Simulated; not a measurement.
# BaO: response to strain

BaO is deformed so: equal xx and yy strain of +1 %. What stress and forces result, by LAPW, PAW and all-electron datasets made for the crystal?

Computed with an electronic-structure code (DFT LDA, scalar-relativistic, unless a step's input says otherwise).

### 1 The system as given

Symmetry: Fm-3m, No. 225, cubic system. Conventional cell: a = 5.500 Å, b = 5.500 Å, c = 5.500 Å, α = 90.00°, β = 90.00°, γ = 90.00°. Around Ba (site symmetry m-3m) lie 6 O at 2.75 Å. O (site symmetry m-3m) has 6 Ba at 2.75 Å as nearest neighbours.

Coordinates:

```
Ba O
1.0
     0.00000    2.75000    2.75000
     2.75000    0.00000    2.75000
     2.75000    2.75000    0.00000
Ba O
1 1
Direct
  0.00000 0.00000 0.00000
  0.50000 0.50000 0.50000
```

Atoms are numbered in the order of the input: Ba1, O2.

### 2 The deformed structure

Space group Fm-3m before, I4/mmm after.

### 3 LAPW, all electrons

Contents of input.yaml:

```yaml
crystal:
  lattice:
    - [0.0, 2.7775, 2.75]
    - [2.7775, 0.0, 2.75]
    - [2.7775, 2.7775, 0.0]
  atoms:
    - { symbol: Ba, position: [0.0, 0.0, 0.0] }
    - { symbol: O, position: [0.5, 0.5, 0.5] }
kpoints:
  mp_grid: { grid: [8, 8, 8] }
  band_path:
    path:
      - [0.0, 0.0, 0.0]
      - [0.0, 0.5, 0.5]
      - [0.25, 0.75, 0.5]
      - [0.0, 0.5, 0.0]
      - [0.0, 0.0, 0.0]
      - [0.5, 0.5, 0.0]
      - [0.3775125, 0.6224875, 0.0]
      - [-0.3775125, 0.3775125, 0.0]
      - [0.0, 0.0, 0.0]
    npoints: 5
scf:
  occupations: { method: fermi_dirac, width: 0.02 }
hamiltonian:
  xc: lda
  pseudopotentials: { kind: all_electron, lapw: { basis_error: 0.0005 } }
output:
  forces: true
  stress: true
  eigenvalues: true
```

Run with:

```
$ dft run input.yaml --threads 1 --pin off --max-ram 3072MiB --backend cpu --events-out ev --progress --plain --runs-dir out
```

The program printed (excerpt; [...] marks lines left out):

```text
LAPW: plane waves up to 7.507 Å⁻¹, error target 5.0e-4 eV per atom; small_component_spin mean_spin; O in spheres of 1.296 Å, 6 of its electrons in bands, Dirac shells []; Ba in spheres of 1.454 Å, 28 of its electrons in bands, Dirac shells []
[...]
Pseudopotentials: kind: all_electron
Pseudopotential: Ba, LAPW, valence charge 28, Koelling and Harmon's equation, gaussian nucleus
Pseudopotential: O, LAPW, valence charge 6, Koelling and Harmon's equation, gaussian nucleus
Functional definition: SPW92
[...]
Crystal: 2 atoms, lattice volume = 42.430 Å³
Basis set: ecut = 214.72213948975457 eV, 307 PW (Γ), exchange–correlation at level 2
Bands: 21, of which v1, the nominal top of the filled ones, is band 17 counted from 1 (16 counted from 0)
Symmetry: 16 space group operations
Space group: I4/mmm (ITA 139), of the structure as read, at distance tolerance 3.5e-5 Å
k-points: 59 of 512
[...]
SCF iter   1: F=—  HF=-223243.940988 eV  |F-HF|=—  |Δ(HF+E_count)|=         —  Δρ=6.29e-2  dr2=2.97e0  ethr=8.75e-3  ⟨swp⟩=2.0  Hψ=8411  notcnv=0
[...]
the basis was enlarged: its passes take 106.6 KiB over the memory plan, 1 of 1 planned eigensolver slots
[...]
SCF iter   9: F=-223241.489106 eV  HF=-223241.489106 eV  |F-HF|=1.60e-9  |Δ(HF+E_count)|=   3.70e-7  Δρ=1.53e-6  dr2=1.88e-9  ethr=2.61e-9  ⟨swp⟩=3.0  Hψ=4080  notcnv=0
[...]
NSCF: frozen V_eff on 41 k-points
SCF converged after 9 iterations
Free energy (F): -223241.489106 eV
[...]
E sigma→0 (E₀):  -223241.489106 eV
Fermi energy:    11.917696 eV
[...]
--- Forces (eV/Å), atoms counted from 1 ---
  atom   1  Ba    -0.00000000     0.00000000    -0.00000000
  atom   2  O      0.00000000     0.00000000    -0.00000000
[...]
--- Stress (GPa, compression-positive) ---
       -4.443196       0.000000      -0.000000
        0.000000      -4.443196      -0.000000
       -0.000000      -0.000000      -3.746918
  P = ⅓ Tr σ = -4.2111 GPa (-42.111 kbar)
--- Band table (eV; the first three rows and the last of 59) ---
  k-point 0: bands = ["-223.5561", "-160.9415", "-160.9415", "-160.9386", "-70.0832", "-70.0810", "-70.0810", "-70.0725", "-70.0693", "-14.7806", "-3.7506", "0.7728", "0.7739", "0.7739", "10.4758", "10.4758", "10.5235", "14.3228", "15.6195", "15.6195", "15.6924"]
[...]
```

It took 10 s on 1 thread of Intel Xeon 6975P-C (Granite Rapids), shared host; peak memory 0.36 GiB.

Read from it: pressure -4.21 GPa; gap 1.84 eV, direct at M.

### 4 PAW on the default files

Contents of input.yaml:

```yaml
crystal:
  lattice:
    - [0.0, 2.7775, 2.75]
    - [2.7775, 0.0, 2.75]
    - [2.7775, 2.7775, 0.0]
  atoms:
    - { symbol: Ba, position: [0.0, 0.0, 0.0] }
    - { symbol: O, position: [0.5, 0.5, 0.5] }
kpoints:
  mp_grid: { grid: [8, 8, 8] }
scf:
  occupations: { method: fermi_dirac, width: 0.02 }
hamiltonian:
  xc: lda
  pseudopotentials: { kind: paw }
output:
  forces: true
  stress: true
  eigenvalues: true
  efg: { contact_densities: true }
```

Run with:

```
$ dft run input.yaml --threads 1 --pin off --max-ram 3072MiB --backend cpu --events-out ev --progress --plain --runs-dir out
```

The program printed (excerpt; [...] marks lines left out):

```text
Ba: output.efg is read without spin–orbit coupling, which moves field gradients at and beside such atoms by some per cent and up to a factor of two; PAW files take it under magnetization.noncollinear and magnetization.spin_orbit
[...]
Pseudopotentials: kind: paw
Pseudopotential: Ba, paw, valence charge 10, recommended cutoff 420 eV (normal)
Pseudopotential: O, paw, valence charge 6, recommended cutoff 420 eV (normal)
[... 1 set-up line as earlier in the session ...]
[...]
Crystal: 2 atoms, lattice volume = 42.430 Å³
Basis set: ecut = 420 eV, 869 PW (Γ)
Bands: 12, of which v1, the nominal top of the filled ones, is band 8 counted from 1 (7 counted from 0)
[... 2 set-up lines as earlier in the session ...]
k-points: 59 of 512
[...]
Fermi energy:    9.165799 eV
[...]
--- Forces (eV/Å), atoms counted from 1 ---
  atom   1  Ba     0.00000000     0.00000000     0.00000000
  atom   2  O      0.00000000    -0.00000000     0.00000000
[...]
--- Stress (GPa, compression-positive) ---
       -4.457894       0.000000      -0.000000
        0.000000      -4.457894      -0.000000
       -0.000000      -0.000000      -3.764022
  P = ⅓ Tr σ = -4.2266 GPa (-42.266 kbar)
--- PAW observables at the nuclei: V_zz in 10²¹ V/m², potentials from the cell's mean, atoms counted from 1 ---
  atom   1  Ba V_zz =    -1.505710   η = 0.0000   by run symmetry: allowed
            electrostatic potential = -9626.168835 V   contact ρ = 2057498.768937 e/Å³
  atom   2  O  V_zz =    -0.372688   η = 0.0000   by run symmetry: allowed
            electrostatic potential = -627.081402 V   contact ρ = 2126.134775 e/Å³
--- Band table (eV; the first three rows and the last of 59) ---
  k-point 0: bands = ["-17.5336", "-6.5040", "-1.9796", "-1.9787", "-1.9787", "7.7227", "7.7227", "7.7702", "11.5692", "12.8681", "12.8681", "12.9409"]
[...]
```

Run time: 2.9 s. Hardware: 1 thread of Intel Xeon 6975P-C (Granite Rapids), shared host; peak memory 0.4 GiB.

This run gives: pressure -4.23 GPa; gap on the k mesh 1.84 eV; Vzz Ba1 -1.51 (η = 0.00), O2 -0.37 (η = 0.00) (10²¹ V/m²).

### 5 Datasets made for this crystal

Changes to input.yaml since step 4:

```diff
@@ -14,3 +14,3 @@
   xc: lda
-  pseudopotentials: { kind: paw }
+  pseudopotentials: { kind: all_electron, datasets: crystal }
 output:
```

Run with:

```
$ dft run input.yaml --threads 1 --pin off --max-ram 3072MiB --backend cpu --events-out ev --progress --plain --runs-dir out
```

The program printed (excerpt; [...] marks lines left out):

```text
[...]
Ba: output.efg is read without spin–orbit coupling, which moves field gradients at and beside such atoms by some per cent and up to a factor of two; PAW files take it under magnetization.noncollinear and magnetization.spin_orbit
[...]
[... 1 set-up line as earlier in the session ...]
Pseudopotential: Ba, paw, valence charge 10, recommended cutoff 300 eV (normal), Koelling and Harmon's equation, gaussian nucleus
Pseudopotential: O, paw, valence charge 6, recommended cutoff 300 eV (normal), Koelling and Harmon's equation, gaussian nucleus
[... 1 set-up line as earlier in the session ...]
[...]
Crystal: 2 atoms, lattice volume = 42.430 Å³
Basis set: ecut = 300 eV, 531 PW (Γ)
Bands: 12, of which v1, the nominal top of the filled ones, is band 8 counted from 1 (7 counted from 0)
[... 2 set-up lines as earlier in the session ...]
[...]
--- Forces (eV/Å), atoms counted from 1 ---
  atom   1  Ba     0.00000000     0.00000000     0.00000000
  atom   2  O      0.00000000    -0.00000000    -0.00000000
[...]
--- Stress (GPa, compression-positive) ---
       -4.444600       0.000000      -0.000000
        0.000000      -4.444600      -0.000000
       -0.000000      -0.000000      -3.748825
  P = ⅓ Tr σ = -4.2127 GPa (-42.127 kbar)
--- PAW observables at the nuclei: V_zz in 10²¹ V/m², potentials from the cell's mean, atoms counted from 1 ---
  atom   1  Ba V_zz =    -1.526644   η = 0.0000   by run symmetry: allowed
            electrostatic potential = -9621.149544 V   contact ρ = 2057084.254399 e/Å³
  atom   2  O  V_zz =    -0.373588   η = 0.0000   by run symmetry: allowed
            electrostatic potential = -625.084731 V   contact ρ = 2126.653096 e/Å³
--- Band table (eV; the first three rows and the last of 59) ---
  k-point 0: bands = ["-14.7803", "-3.7507", "0.7730", "0.7741", "0.7741", "10.4757", "10.4757", "10.5234", "14.3228", "15.6196"]
[...]
```

Wall time 6.5 s (1 thread of Intel Xeon 6975P-C (Granite Rapids), shared host); peak memory 0.52 GiB.

Read from it: pressure -4.21 GPa; gap on the k mesh 1.84 eV; Vzz Ba1 -1.53 (η = 0.00), O2 -0.37 (η = 0.00) (10²¹ V/m²).

### 6 Side by side

Stress (GPa, compression positive):

```csv
method,xx,yy,zz,yz,xz,xy
LAPW,-4.44,-4.44,-3.75,0.00,0.00,0.00
PAW,-4.46,-4.46,-3.76,0.00,0.00,0.00
crystal datasets,-4.44,-4.44,-3.75,0.00,0.00,0.00
```

```
          method  pressure (GPa)  gap on the k mesh (eV)  Vzz Ba1 (10²¹ V/m²)  Vzz O2 (10²¹ V/m²)  SCF cycles, all passes
            LAPW           -4.21                    1.84                    –                   –                       9
             PAW           -4.23                    1.84                -1.51               -0.37                       6
crystal datasets           -4.21                    1.84                -1.53               -0.37                      11
```

### 7 Summary of results

```
                                 quantity                                              value
                                 pressure  LAPW -4.21, PAW -4.23, crystal datasets -4.21 GPa
largest shear or deviatoric stress (LAPW)                                           0.46 GPa
```

The largest part of the stress beyond the pressure is 0.46 GPa in size, in the zz component; the atoms are carried along and not relaxed. No run of the undeformed cell stands beside it, so the pressure holds what the given cell had before the change. PAW: stress within 0.02 GPa of LAPW. Crystal datasets: stress within 0.01 GPa of LAPW. Spin-orbit coupling is left out, though the cell holds Ba; in elements this heavy it can shift bands and gaps by tenths of an eV.

These are semilocal Kohn-Sham gaps, which aren't the measured quantity. Such gaps usually fall short of the measured ones.
